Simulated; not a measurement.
# CH2BClF2: one molecule under many settings

How do the results and run time of CH2BClF2 respond when the settings are drawn wide?

Method: the settings change from run to run; program: unnamed code, Gaussian basis.

### 1 The relaxed structure

The geometry comes from an earlier relaxation with PBE0-D4 in a triple-zeta def2 set; it is a stationary point, not always the lowest conformer.

SMILES `FBC(F)Cl`, 7 atoms, charge 0, spin multiplicity 1.

Atoms are counted from 1 here; the program's logs count them from 0.

Bond lengths: F1–B2 1.317 Å, B2–C3 1.578 Å, B2–H6 1.193 Å, C3–F4 1.356 Å, C3–Cl5 1.802 Å, C3–H7 1.091 Å. Angles: F1–B2–C3 118.2°, F1–B2–H6 120.3°, C3–B2–H6 121.5°, B2–C3–F4 114.7°, B2–C3–Cl5 97.2°, B2–C3–H7 118.3°, F4–C3–Cl5 109.7°, F4–C3–H7 109.2°, Cl5–C3–H7 106.4°.

### 2 r2SCAN0/aug-cc-pVTZ

This run has D3(BJ) dispersion, the search for lower states set to off.

in.yaml reads:

```yaml
crystal:
  periodic: [false, false, false]
  atoms:
    - {symbol: F, position_ang: [-1.779984, 0.732739, -0.051289]}
    - {symbol: B, position_ang: [-0.568448, 0.556492, 0.433418]}
    - {symbol: C, position_ang: [0.330243, -0.577433, -0.197230]}
    - {symbol: F, position_ang: [1.255179, -1.101535, 0.644136]}
    - {symbol: Cl, position_ang: [1.145582, 0.442870, -1.438093]}
    - {symbol: H, position_ang: [-0.159411, 1.264922, 1.301953]}
    - {symbol: H, position_ang: [-0.161961, -1.386054, -0.738696]}
basis:
  gaussian: {orbitals: aug-cc-pVTZ}
hamiltonian: {xc: {name: r2SCAN0}, dispersion: d3bj}
scf: {lower_state_search: off}
```

Command:

```
$ dft run in.yaml --threads 2 --pin off --events-out ev --progress --plain --max-ram 4352MiB
```

The program printed:

```text
Warning: the engine holds no damping parameters fitted to this dispersion correction and functional, so the run takes those fitted to r2scan0 beside the three-body term, which d3bj leaves out (hamiltonian.dispersion, under Limitations)
Functional definition: r2SCAN0
  name "r2SCAN0"
  cite "Bursch, Neugebauer, Ehlert & Grimme, J. Chem. Phys. 156, 134105 (2022) doi:10.1063/5.0086040"
  cite "Furness, Kaplan, Ning, Perdew & Sun, J. Phys. Chem. Lett. 11, 8208 (2020) doi:10.1021/acs.jpclett.0c02405"
  cite "Furness, Kaplan, Ning, Perdew & Sun, J. Phys. Chem. Lett. 11, 9248 (2020) doi:10.1021/acs.jpclett.0c03077"
  parent r2scan
  parameter a = 0.25
  parameter k0 = 0.174
  parameter k1 = 0.065
  parameter a1 = 4.9479
  exchange = (1 - a)*r2scan_x(k0 = k0, k1 = k1, a1 = a1) + a*exact_x
  correlation = r2scan_c
these checks for a lower state are left out or cut short: stability, starts, cluster_reference, orbital_swaps, neighbouring_geometries, increment
1358 factors; their error is unknown
mean field evaluation 1: about -19699.1988 eV, gradient 3.7e1 eV
mean field evaluation 2: about -19698.4601 eV, gradient 4.4e1 eV
mean field evaluation 4: about -19701.6367 eV, gradient 1.5e0 eV
mean field evaluation 8: about -19701.6418 eV, gradient 3.3e-2 eV
mean field evaluation 16: about -19701.6470 eV, gradient 7.0e-5 eV
mean field -19701.64702319 eV, -724.0221738464 hartree, gradient 3.4e-6 eV, S^2 0.000000; 0 other end points of the search recorded, 0 dependent functions left out
reference -19701.64703818 eV, -724.0221743972 hartree; 24, 24 occupied and 256, 256 virtual orbitals, 1358 factors
Total energy: -19701.68478792 eV, -724.0235616744 hartree
Checks for a lower state left out: stability, starts, cluster_reference, orbital_swaps, neighbouring_geometries, increment
```

Run time: 6.5 s. Hardware: 2 threads of Arm Neoverse V1, shared host; peak memory 0.59 GiB.

### 3 PBE0/cc-pVTZ-DK

This run has D3(BJ) with three-body dispersion, the search for lower states set to full.

Edit in.yaml of step 2 so:

```diff
@@ -11,4 +11,5 @@
 basis:
-  gaussian: {orbitals: aug-cc-pVTZ}
-hamiltonian: {xc: {name: r2SCAN0}, dispersion: d3bj}
-scf: {lower_state_search: off}
+  gaussian: {orbitals: cc-pVTZ-DK}
+hamiltonian: {xc: {name: PBE0}, dispersion: d3bjatm}
+scf: {lower_state_search: full}
+output: {forces: true}
```

Launched as before.

The program printed, shortened:

```text
Functional definition: PBE0
  name "PBE0"
  cite "Adamo & Barone, J. Chem. Phys. 110, 6158 (1999) doi:10.1063/1.478522"
  cite "Perdew, Burke & Ernzerhof, Phys. Rev. Lett. 77, 3865 (1996) doi:10.1103/PhysRevLett.77.3865"
  parent pbe
[...]
1105 factors; their error is unknown
[...]
mean field -19739.06569678 eV, -725.3972847374 hartree, gradient 3.5e-5 eV, S^2 0.000000; 0 other end points of the search recorded, 0 dependent functions left out
[...]
reference -19739.06572186 eV, -725.3972856591 hartree; 24, 24 occupied and 158, 158 virtual orbitals, 1105 factors
Total energy: -19739.17273177 eV, -725.4012182007 hartree
Relativity: scalar
Atom 0 at    -1.779984     0.732739    -0.051289 Å, force     0.063876    -0.006498     0.027001 eV/Å
Atom 1 at    -0.568448     0.556492     0.433418 Å, force    -0.041654     0.007402    -0.008545 eV/Å
Atom 2 at     0.330243    -0.577433    -0.197230 Å, force    -0.062453    -0.102077     0.088212 eV/Å
Atom 3 at     1.255179    -1.101535     0.644136 Å, force    -0.026196     0.028972    -0.020390 eV/Å
Atom 4 at     1.145582     0.442870    -1.438093 Å, force     0.051617     0.058775    -0.074513 eV/Å
Atom 5 at    -0.159411     1.264922     1.301953 Å, force    -0.005941    -0.018334    -0.022399 eV/Å
Atom 6 at    -0.161961    -1.386054    -0.738696 Å, force     0.020751     0.031760     0.010635 eV/Å
Dipole moment:    -0.144456    -0.126006     0.026730 e Å
```

It took 4.4 s on 2 threads of Arm Neoverse V1, shared host.

Largest force 0.149 eV/Å, dipole 0.93 D.

### 4 r2SCANh/def2-SVPD

This run has multiplicity 3, finite nuclei.

Edit in.yaml of step 3 so:

```diff
@@ -11,5 +11,5 @@
 basis:
-  gaussian: {orbitals: cc-pVTZ-DK}
-hamiltonian: {xc: {name: PBE0}, dispersion: d3bjatm}
-scf: {lower_state_search: full}
+  gaussian: {orbitals: def2-SVPD, nuclear_model: gaussian}
+magnetization: {spin_polarized: true, initial_magnetization: 2}
+hamiltonian: {xc: {name: r2SCANh}}
 output: {forces: true}
```

Launched as before.

The program printed, shortened:

```text
Functional definition: r2SCANh
  name "r2SCANh"
  cite "Bursch, Neugebauer, Ehlert & Grimme, J. Chem. Phys. 156, 134105 (2022) doi:10.1063/5.0086040"
  cite "Furness, Kaplan, Ning, Perdew & Sun, J. Phys. Chem. Lett. 11, 8208 (2020) doi:10.1021/acs.jpclett.0c02405"
  cite "Furness, Kaplan, Ning, Perdew & Sun, J. Phys. Chem. Lett. 11, 9248 (2020) doi:10.1021/acs.jpclett.0c03077"
  parent r2scan
[...]
1102 factors; their error is unknown
[...]
mean field -19684.77244752 eV, -723.4020446282 hartree, gradient 4.6e-5 eV, S^2 2.006409; 2 other end points of the search recorded, 0 dependent functions left out
[...]
reference -19684.77247014 eV, -723.4020454597 hartree; 25, 23 occupied and 104, 106 virtual orbitals, 1102 factors
Total energy: -19684.77247014 eV, -723.4020454597 hartree
Atom 0 at    -1.779984     0.732739    -0.051289 Å, force    -1.192466     0.125720    -0.910037 eV/Å
Atom 1 at    -0.568448     0.556492     0.433418 Å, force    -1.273497    -0.227386     1.750622 eV/Å
Atom 2 at     0.330243    -0.577433    -0.197230 Å, force     1.099346    -0.905814     1.473963 eV/Å
Atom 3 at     1.255179    -1.101535     0.644136 Å, force    -0.312111     0.486296    -0.565149 eV/Å
Atom 4 at     1.145582     0.442870    -1.438093 Å, force     1.825556     0.560015    -2.128641 eV/Å
Atom 5 at    -0.159411     1.264922     1.301953 Å, force     0.651028    -0.062639     0.328919 eV/Å
Atom 6 at    -0.161961    -1.386054    -0.738696 Å, force    -0.797855     0.023808     0.050323 eV/Å
Dipole moment:     0.120267    -0.204435    -0.212367 e Å
```

It took 12 s on 2 threads of Arm Neoverse V1, shared host; peak memory 0.44 GiB.

Largest force 2.860 eV/Å, dipole 1.53 D, ⟨S²⟩ 2.006.

### 5 BLYP/6-31++G**

Options: D4 dispersion, high accuracy, the search for lower states set to full.

Edit in.yaml of step 4 so:

```diff
@@ -11,5 +11,6 @@
 basis:
-  gaussian: {orbitals: def2-SVPD, nuclear_model: gaussian}
-magnetization: {spin_polarized: true, initial_magnetization: 2}
-hamiltonian: {xc: {name: r2SCANh}}
+  gaussian: {orbitals: "6-31++G**"}
+hamiltonian: {xc: {name: BLYP}, dispersion: d4}
+accuracy: high
+scf: {lower_state_search: full}
 output: {forces: true}
```

Launched as before.

The program printed, shortened:

```text
Functional definition: BLYP
  name "BLYP"
  cite "Becke, Phys. Rev. A 38, 3098 (1988) doi:10.1103/PhysRevA.38.3098"
  cite "Lee, Yang & Parr, Phys. Rev. B 37, 785 (1988) doi:10.1103/PhysRevB.37.785"
[...]
2305 factors; integrals over basis functions are off by at most 4.0e-9 eV
[...]
mean field -19701.85318146 eV, -724.0297500228 hartree, gradient 6.2e-8 eV, S^2 0.000000; 0 other end points of the search recorded, 0 dependent functions left out
[...]
reference -19701.85323775 eV, -724.0297520916 hartree; 24, 24 occupied and 87, 87 virtual orbitals, 2305 factors
Total energy: -19702.14281463 eV, -724.0403938454 hartree
Atom 0 at    -1.779984     0.732739    -0.051289 Å, force    -1.061013     0.167047    -0.399335 eV/Å
Atom 1 at    -0.568448     0.556492     0.433418 Å, force     0.764022    -0.021925     0.559164 eV/Å
Atom 2 at     0.330243    -0.577433    -0.197230 Å, force    -1.066900     0.067685    -0.193921 eV/Å
Atom 3 at     1.255179    -1.101535     0.644136 Å, force     0.952874    -0.612511     0.929743 eV/Å
Atom 4 at     1.145582     0.442870    -1.438093 Å, force     0.552202     0.605649    -0.832987 eV/Å
Atom 5 at    -0.159411     1.264922     1.301953 Å, force     0.015701     0.075248     0.069560 eV/Å
Atom 6 at    -0.161961    -1.386054    -0.738696 Å, force    -0.156885    -0.281194    -0.132225 eV/Å
Dipole moment:    -0.163013    -0.117074     0.011492 e Å
```

Run time: 7.5 s. Hardware: 2 threads of Arm Neoverse V1, shared host.

Largest force 1.465 eV/Å, dipole 0.97 D.

### 6 B2PLYP/def2-SVPD

Options: charge +1, multiplicity 2, the search for lower states set to light.

Edit in.yaml of step 5 so:

```diff
@@ -11,6 +11,6 @@
 basis:
-  gaussian: {orbitals: "6-31++G**"}
-hamiltonian: {xc: {name: BLYP}, dispersion: d4}
-accuracy: high
-scf: {lower_state_search: full}
-output: {forces: true}
+  gaussian: {orbitals: def2-SVPD}
+total_charge: 1
+magnetization: {spin_polarized: true, initial_magnetization: 1}
+hamiltonian: {xc: {name: B2PLYP}}
+scf: {lower_state_search: light}
```

Launched as before.

The program printed, shortened:

```text
Functional definition: B2PLYP
  name "B2PLYP"
  cite "Grimme, J. Chem. Phys. 124, 034108 (2006) doi:10.1063/1.2148954"
  cite "Becke, Phys. Rev. A 38, 3098 (1988) doi:10.1103/PhysRevA.38.3098"
  cite "Lee, Yang & Parr, Phys. Rev. B 37, 785 (1988) doi:10.1103/PhysRevB.37.785"
[...]
1246 factors; integrals over basis functions are off by at most 8.7e-4 eV
[...]
mean field -19666.64321138 eV, -722.7358074886 hartree, gradient 7.3e-6 eV, S^2 0.760294; 4 other end points of the search recorded, 0 dependent functions left out
9 core orbitals not correlated: weight in the atoms' cores, before any rotation towards them, 1.000 or more for the frozen orbitals, at most 0.000 for the correlated occupied ones
reference -19666.64338289 eV, -722.7358137915 hartree; 15, 14 occupied and 105, 106 virtual orbitals, 1246 factors
second order -25.02921396 eV of doubles, -0.00000000 eV of singles
Total energy: -19673.40127066 eV, -722.9841615864 hartree
```

Wall time 11 s (2 threads of Arm Neoverse V1, shared host).

⟨S²⟩ 0.760.

### 7 wB97X-V/STO-3G

Options: multiplicity 3, restricted open-shell orbitals, atoms shaken by 0.03 Å.

in.yaml reads:

```yaml
crystal:
  periodic: [false, false, false]
  atoms:
    - {symbol: F, position_ang: [-1.811406, 0.718392, -0.066802]}
    - {symbol: B, position_ang: [-0.530812, 0.554305, 0.515043]}
    - {symbol: C, position_ang: [0.311349, -0.584265, -0.207303]}
    - {symbol: F, position_ang: [1.251547, -1.132790, 0.605224]}
    - {symbol: Cl, position_ang: [1.142932, 0.441560, -1.438923]}
    - {symbol: H, position_ang: [-0.166806, 1.304956, 1.293244]}
    - {symbol: H, position_ang: [-0.166164, -1.425613, -0.753377]}
basis:
  gaussian: {orbitals: STO-3G}
magnetization: {spin_polarized: false, initial_magnetization: 2}
hamiltonian: {xc: {name: wB97X-V}}
output: {forces: true}
```

Launched as before.

The program printed, shortened:

```text
Functional definition: wB97X-V
  name "wB97X-V"
  cite "Mardirossian & Head-Gordon, Phys. Chem. Chem. Phys. 16, 9904 (2014) doi:10.1039/C3CP54374A"
  cite "Becke, J. Chem. Phys. 107, 8554 (1997) doi:10.1063/1.475007"
  cite "Vydrov & Van Voorhis, J. Chem. Phys. 133, 244103 (2010) doi:10.1063/1.3521275"
[...]
      + integral(e_c_pw_opposite_spin*poly(b97_u_opposite, cos0, cos1)) + vv10(b, c)
409 factors; integrals over basis functions are off by at most 5.8e-5 eV
121 factors; integrals over basis functions are off by at most 9.0e-7 eV
[...]
mean field -19458.42415148 eV, -715.0838981732 hartree, gradient 4.6e-5 eV, S^2 2.000000; 2 other end points of the search recorded, 0 dependent functions left out
[...]
reference -19458.42415077 eV, -715.0838981473 hartree; 25, 23 occupied and 6, 8 virtual orbitals, 409 factors
Total energy: -19458.42415077 eV, -715.0838981473 hartree
Atom 0 at    -1.811406     0.718392    -0.066802 Å, force     1.245433    -0.327766     0.353417 eV/Å
Atom 1 at    -0.530812     0.554305     0.515043 Å, force    -3.537261    -0.577736     0.296221 eV/Å
Atom 2 at     0.311349    -0.584265    -0.207303 Å, force    -0.595347    -0.621602     1.215785 eV/Å
Atom 3 at     1.251547    -1.132790     0.605224 Å, force     0.801047    -0.291637     1.001047 eV/Å
Atom 4 at     1.142932     0.441560    -1.438923 Å, force     2.253806     1.292031    -3.157060 eV/Å
Atom 5 at    -0.166806     1.304956     1.293244 Å, force     0.777176     0.335504     0.491438 eV/Å
Atom 6 at    -0.166164    -1.425613    -0.753377 Å, force    -0.944852     0.191207    -0.200847 eV/Å
Dipole moment:    -0.202609    -0.378783     0.046585 e Å
```

It took 5.5 s on 2 threads of Arm Neoverse V1, shared host.

Largest force 4.089 eV/Å, dipole 2.08 D.

### 8 B3LYP5/6-31++G**

This run has coordinates scaled by 0.96, density fitting with cc-pVTZ-jkfit.

in.yaml reads:

```yaml
crystal:
  periodic: [false, false, false]
  atoms:
    - {symbol: F, position_ang: [-1.708784, 0.703429, -0.049238]}
    - {symbol: B, position_ang: [-0.545710, 0.534232, 0.416082]}
    - {symbol: C, position_ang: [0.317033, -0.554336, -0.189341]}
    - {symbol: F, position_ang: [1.204972, -1.057474, 0.618371]}
    - {symbol: Cl, position_ang: [1.099759, 0.425155, -1.380569]}
    - {symbol: H, position_ang: [-0.153035, 1.214325, 1.249875]}
    - {symbol: H, position_ang: [-0.155482, -1.330612, -0.709149]}
basis:
  gaussian: {orbitals: "6-31++G**", fitting: {mean_field: cc-pVTZ-jkfit}}
hamiltonian: {xc: {name: B3LYP5}}
```

The command is unchanged.

The program printed, shortened:

```text
Functional definition: B3LYP5
  name "B3LYP5"
  cite "Stephens, Devlin, Chabalowski & Frisch, J. Phys. Chem. 98, 11623 (1994) doi:10.1021/j100096a001"
  cite "Becke, Phys. Rev. A 38, 3098 (1988) doi:10.1103/PhysRevA.38.3098"
  cite "Lee, Yang & Parr, Phys. Rev. B 37, 785 (1988) doi:10.1103/PhysRevB.37.785"
  cite "Vosko, Wilk & Nusair, Can. J. Phys. 58, 1200 (1980) doi:10.1139/p80-159"
[...]
497 factors; integrals over basis functions are off by at most 2.2e-1 eV
[...]
mean field -19698.29853029 eV, -723.8991190018 hartree, gradient 1.6e-5 eV, S^2 0.000000; 0 other end points of the search recorded, 0 dependent functions left out
reference -19698.29881393 eV, -723.8991294255 hartree; 24, 24 occupied and 87, 87 virtual orbitals, 497 factors
Total energy: -19698.29881393 eV, -723.8991294255 hartree
```

It took 1.7 s on 2 threads of Arm Neoverse V1, shared host.

### 9 B97/6-31G

Set apart from the defaults: atoms shaken by 0.08 Å.

in.yaml reads:

```yaml
crystal:
  periodic: [false, false, false]
  atoms:
    - {symbol: F, position_ang: [-1.828859, 0.732057, -0.023192]}
    - {symbol: B, position_ang: [-0.697963, 0.691559, 0.428480]}
    - {symbol: C, position_ang: [0.401194, -0.588809, -0.100728]}
    - {symbol: F, position_ang: [1.363450, -1.044641, 0.661799]}
    - {symbol: Cl, position_ang: [1.176904, 0.477360, -1.593056]}
    - {symbol: H, position_ang: [-0.022287, 1.408596, 1.173234]}
    - {symbol: H, position_ang: [-0.156847, -1.184300, -0.679960]}
basis:
  gaussian: {orbitals: 6-31G}
hamiltonian: {xc: {name: B97}}
```

The command is unchanged.

The program printed, shortened:

```text
Functional definition: B97
  name "B97"
  cite "Becke, J. Chem. Phys. 107, 8554 (1997) doi:10.1063/1.475007"
[...]
      + integral(e_c_pw_opposite_spin*poly(b97_u_opposite, cos0, cos1, cos2))
607 factors; integrals over basis functions are off by at most 2.2e-4 eV
[...]
mean field -19695.04122281 eV, -723.7794151598 hartree, gradient 2.0e-5 eV, S^2 0.000000; 0 other end points of the search recorded, 0 dependent functions left out
reference -19695.04123706 eV, -723.7794156834 hartree; 24, 24 occupied and 29, 29 virtual orbitals, 607 factors
Total energy: -19695.04123706 eV, -723.7794156834 hartree
```

It took 2.3 s on 2 threads of Arm Neoverse V1, shared host.

### 10 r2SCAN50/aug-cc-pVTZ

in.yaml reads:

```yaml
crystal:
  periodic: [false, false, false]
  atoms:
    - {symbol: F, position_ang: [-1.779984, 0.732739, -0.051289]}
    - {symbol: B, position_ang: [-0.568448, 0.556492, 0.433418]}
    - {symbol: C, position_ang: [0.330243, -0.577433, -0.197230]}
    - {symbol: F, position_ang: [1.255179, -1.101535, 0.644136]}
    - {symbol: Cl, position_ang: [1.145582, 0.442870, -1.438093]}
    - {symbol: H, position_ang: [-0.159411, 1.264922, 1.301953]}
    - {symbol: H, position_ang: [-0.161961, -1.386054, -0.738696]}
basis:
  gaussian: {orbitals: aug-cc-pVTZ}
hamiltonian: {xc: {name: r2SCAN50}}
```

Launched as before.

The program printed, shortened:

```text
Functional definition: r2SCAN50
  name "r2SCAN50"
  cite "Bursch, Neugebauer, Ehlert & Grimme, J. Chem. Phys. 156, 134105 (2022) doi:10.1063/5.0086040"
  cite "Furness, Kaplan, Ning, Perdew & Sun, J. Phys. Chem. Lett. 11, 8208 (2020) doi:10.1021/acs.jpclett.0c02405"
  cite "Furness, Kaplan, Ning, Perdew & Sun, J. Phys. Chem. Lett. 11, 9248 (2020) doi:10.1021/acs.jpclett.0c03077"
  parent r2scan
[...]
1453 factors; their error is unknown
[...]
mean field -19700.77077291 eV, -723.9899722424 hartree, gradient 1.5e-5 eV, S^2 0.000000; 0 other end points of the search recorded, 0 dependent functions left out
reference -19700.77078390 eV, -723.9899726461 hartree; 24, 24 occupied and 256, 256 virtual orbitals, 1453 factors
Total energy: -19700.77078390 eV, -723.9899726461 hartree
```

It took 10 s on 2 threads of Arm Neoverse V1, shared host; peak memory 0.61 GiB.

### 11 The runs in one table

```csv
level,charge,multiplicity,geometry,functions,energy (eV),time
r2SCAN0/aug-cc-pVTZ,0,1,relaxed,280,-19701.685,6.5 s
PBE0/cc-pVTZ-DK,0,1,relaxed,182,-19739.173,4.4 s
r2SCANh/def2-SVPD,0,3,relaxed,129,-19684.772,12 s
BLYP/6-31++G**,0,1,relaxed,111,-19702.143,7.5 s
B2PLYP/def2-SVPD,1,2,relaxed,129,-19673.401,11 s
wB97X-V/STO-3G,0,3,shaken,31,-19458.424,5.5 s
B3LYP5/6-31++G**,0,1,scaled,111,-19698.299,1.7 s
B97/6-31G,0,1,shaken,53,-19695.041,2.3 s
r2SCAN50/aug-cc-pVTZ,0,1,relaxed,280,-19700.771,10 s
```

### 12 What came out

| quantity | value |
| --- | --- |
| runs | 9 |
| quickest | B3LYP5/6-31++G**, 1.7 s |
| slowest | r2SCANh/def2-SVPD, 12 s |
| spread of total energies, same state and geometry | 38.4 eV |
| dipole, same state and geometry | 0.93 to 0.97 D |

**Reading.** r2SCANh/def2-SVPD took 7 times as long as B3LYP5/6-31++G**. The jobs differ in tasks and options as well as level. Some of these runs are scalar-relativistic and others not, which shifts the totals of all-electron atoms past neon by eV; core potentials, where a basis has them, take the core out of the total altogether. At the PBE0-D4/def2-TZVP geometry and in the same state, runs without warnings or point charges leave forces up to 1.47 eV/Å (BLYP/6-31++G**).
